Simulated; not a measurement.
MoPd:

```
CELL_PARAMETERS angstrom
1.38767 0.80117 4.64477
-1.38767 0.80117 4.64477
0.00000 -1.60234 4.64477
ATOMIC_POSITIONS crystal
Pd 0.50000 0.50000 0.50000
Mo 0.00000 0.00000 0.00000
```

The cell comes from a database or a generator and needn't be the stable form of this composition.

Below is the output of the program for this cell. Logs are shortened: lines on timing, memory, paths and dates and some standing lists are left out, and cuts for length are marked.

```text
Warning: RAYON_NUM_THREADS=1 ignored (pool sized by the plan → 1); use --threads N
LAPW: plane waves up to 8.286 Å⁻¹, error target 1.0e-3 eV per atom; small_component_spin mean_spin; Mo in spheres of 1.388 Å, 30 of its electrons in bands, Dirac shells []; Pd in spheres of 1.388 Å, 28 of its electrons in bands, Dirac shells [] (how accurate: hamiltonian.pseudopotentials.lapw.basis_error, Limitations)
Engine: dft, x86_64-unknown-linux-gnu
Pseudopotentials: kind: all_electron
Pseudopotential: Pd, LAPW, valence charge 28, lapw/all_electron/scalar/gaussian/Pd, Koelling and Harmon's equation, gaussian nucleus
Pseudopotential: Mo, LAPW, valence charge 30, lapw/all_electron/scalar/gaussian/Mo, Koelling and Harmon's equation, gaussian nucleus
Functional definition: PBE
  parameter kappa = 0.804
  parameter beta = 0.06672455060314922
  exchange = pbe_x(kappa = kappa, mu = beta*pi^2/3)
  correlation = pbe_c(beta = beta)
Crystal: 2 atoms, lattice volume = 30.983 Å³
Basis set: ecut = 261.5694664731558 eV, 313 PW (Γ), FFT grids on a1−a3, a2−a3, a3, exchange–correlation at level 2
Bands: 35, of which v1, the nominal top of the filled ones, is band 29 counted from 1 (28 counted from 0)
Symmetry: 12 space group operations
Space group: R-3m (ITA 166), of the structure as read, at distance tolerance 3.1e-5 Å
k-points: 146 of 1331
Non-local potential: Pd, projectors of the file, none
Non-local potential: Mo, projectors of the file, none
Initial density: superposition of atomic densities (chi_scale 0.1, normalization cell, long waves kept (reshape's long-wave potential 0.00 eV rms))
[... 19 lines left out ...]
SCF iter  14: F=-247484.326999 eV  HF=-247484.326999 eV  |F-HF|=1.14e-8  |Δ(HF+E_count)|=   1.22e-7  Δρ=8.77e-6  dr2=2.87e-8  ethr=8.81e-10  ⟨swp⟩=2.0  Hψ=14986  notcnv=0
SCF 1 converged in 14 iterations: F = -247484.326999 eV  dr2 = 2.87e-8
NSCF: frozen V_eff on 21 k-points
SCF converged after 14 iterations
Free energy (F): -247484.326999 eV
Harris-Foulkes:  -247484.326999 eV  (|F-HF|=1.14e-8)
Internal energy: -247484.304122 eV  (E = F + TS)
E sigma→0 (E₀):  -247484.315561 eV
Entropy (-TS):   -0.022877 eV (-11.439 meV/atom)
Fermi energy:    22.193245 eV
--- Per-component energies (eV) ---
  E_band       = -7248.632032
  E_kinetic    = 257473.306244
  E_xc         = -7293.170392
  E_electrostatic = -497664.439974  (all electrons and nuclei)
  E_smearing   = -0.022877  (= −TS)
  E_closure    = 0.000000  (closes the sum)
  E_atoms      = -247469.885309  (free atoms, spherical and without spin; not in F)
  Σ components = -247484.326999   (vs F -247484.326999, Δ=0.00e0)
  Basis errors (estimates in eV, not in F): energy 1.8e-4 per atom: plane waves 1.4e-4 (7.2e-5 summed), levels above the bands 8.6e-102, relativity 6.3e-8, radial functions 4.0e-5, core shells 9.6e-8; eigenvalues (radial functions only) 2.2e-6; not estimated: angular momenta, meshes, grids; target (lapw.basis_error) 1.0e-3; muffin-tin radii Mo 1.388 Å, Pd 1.388 Å
--- Forces (eV/Å), atoms counted from 1 ---
  atom   1  Pd     0.00000000     0.00000000     0.00000000
  atom   2  Mo    -0.00000000    -0.00000000    -0.00000000
  max |Σ_I F_I| component: 1.47e-29 eV/Å
--- Stress (GPa, compression-positive) ---
       -1.347508       0.000000      -0.000000
        0.000000      -1.347508       0.000000
       -0.000000       0.000000      -1.581469
  P = ⅓ Tr σ = -1.4255 GPa (-14.255 kbar)
--- Band table (eV; the first three rows and the last of 146) ---
  k-point 0: bands = ["-353.6808", "-353.6340", "-353.6340", "-302.9471", "-302.9041", "-302.9041", "-302.8126", "-302.8126", "-195.5487", "-195.5487", "-195.5412", "-195.5048", "-195.5048", "-62.6045", "-38.8924", "-28.4693", "-28.0930", "-28.0930", "-13.0545", "-12.2522", "-12.2522", "14.8392", "16.7028", "18.9852", "18.9852", "19.6263", "19.8583", "19.8583", "22.0925", "22.0925", "22.7328", "24.7091", "24.7091", "30.6034", "35.6407"]
  k-point 1: bands = ["-353.6808", "-353.6340", "-353.6340", "-302.9471", "-302.9041", "-302.9041", "-302.8126", "-302.8126", "-195.5487", "-195.5487", "-195.5412", "-195.5048", "-195.5048", "-62.6019", "-38.8781", "-28.4660", "-28.1158", "-28.0986", "-13.0415", "-12.3497", "-12.2743", "15.1271", "16.9221", "18.8617", "19.1466", "19.5869", "19.7781", "19.8870", "21.7133", "22.2714", "22.3073", "24.5897", "25.5556", "30.5860", "36.2738"]
  k-point 2: bands = ["-353.6808", "-353.6340", "-353.6340", "-302.9471", "-302.9041", "-302.9041", "-302.8126", "-302.8126", "-195.5487", "-195.5487", "-195.5412", "-195.5048", "-195.5048", "-62.5951", "-38.8395", "-28.4573", "-28.1769", "-28.1136", "-13.0063", "-12.6067", "-12.3333", "15.9102", "17.4464", "18.6087", "18.9921", "19.5878", "19.9410", "20.0205", "21.0681", "21.6968", "22.9755", "24.2754", "26.9857", "30.7233", "37.0423"]
  k-point 145: bands = ["-353.6808", "-353.6340", "-353.6340", "-302.9471", "-302.9041", "-302.9041", "-302.8126", "-302.8126", "-195.5487", "-195.5487", "-195.5412", "-195.5048", "-195.5048", "-62.6019", "-38.8792", "-28.4609", "-28.1159", "-28.0986", "-13.0588", "-12.3497", "-12.2748", "16.5285", "17.1225", "18.5299", "18.9106", "19.2646", "19.5850", "20.2489", "21.1425", "21.4016", "21.8849", "24.1819", "24.2319", "35.0898", "37.2088"]
```

**Question.** Write the input and the command behind it.

**Answer.** Band structure with PBE, no spin polarisation. The files as run (others can give the same):

input.yaml
```yaml
crystal:
  lattice:
    - [1.3876679665, 0.801170474, 4.6447711807]
    - [-1.3876679665, 0.801170474, 4.6447711807]
    - [0.0, -1.602340948, 4.6447711807]
  atoms:
    - { symbol: Pd, position: [0.5, 0.5, 0.5] }
    - { symbol: Mo, position: [0.0, 0.0, 0.0] }
kpoints:
  mp_grid: { grid: [11, 11, 11] }
  band_path:
    path:
      - [0.0, 0.0, 0.0]
      - [0.5, 0.0, 0.0]
      - [0.5, 0.1865015643, -0.1865015643]
    npoints: 10
scf:
  occupations: { method: fermi_dirac, width: 0.05 }
hamiltonian:
  xc: pbe
  pseudopotentials: { kind: all_electron, lapw: { basis_error: 0.001 } }
output:
  forces: true
  stress: true
  eigenvalues: true
```

Potentials or basis: all-electron LAPW, scalar-relativistic.
The run is started by
```console
$ dft run input.yaml --threads 1 --pin off --max-ram 3072MiB --backend cpu --events-out ev --progress --plain --runs-dir out
```

Timing: the PBE band structure behind this (2 atoms in its input) took 2.3 min (wall time) on one thread of Intel Xeon at 2.5 GHz (Skylake/Cascade Lake), with a peak memory of 0.65 GiB. The host was shared, so the time is rough. The program was a development build.
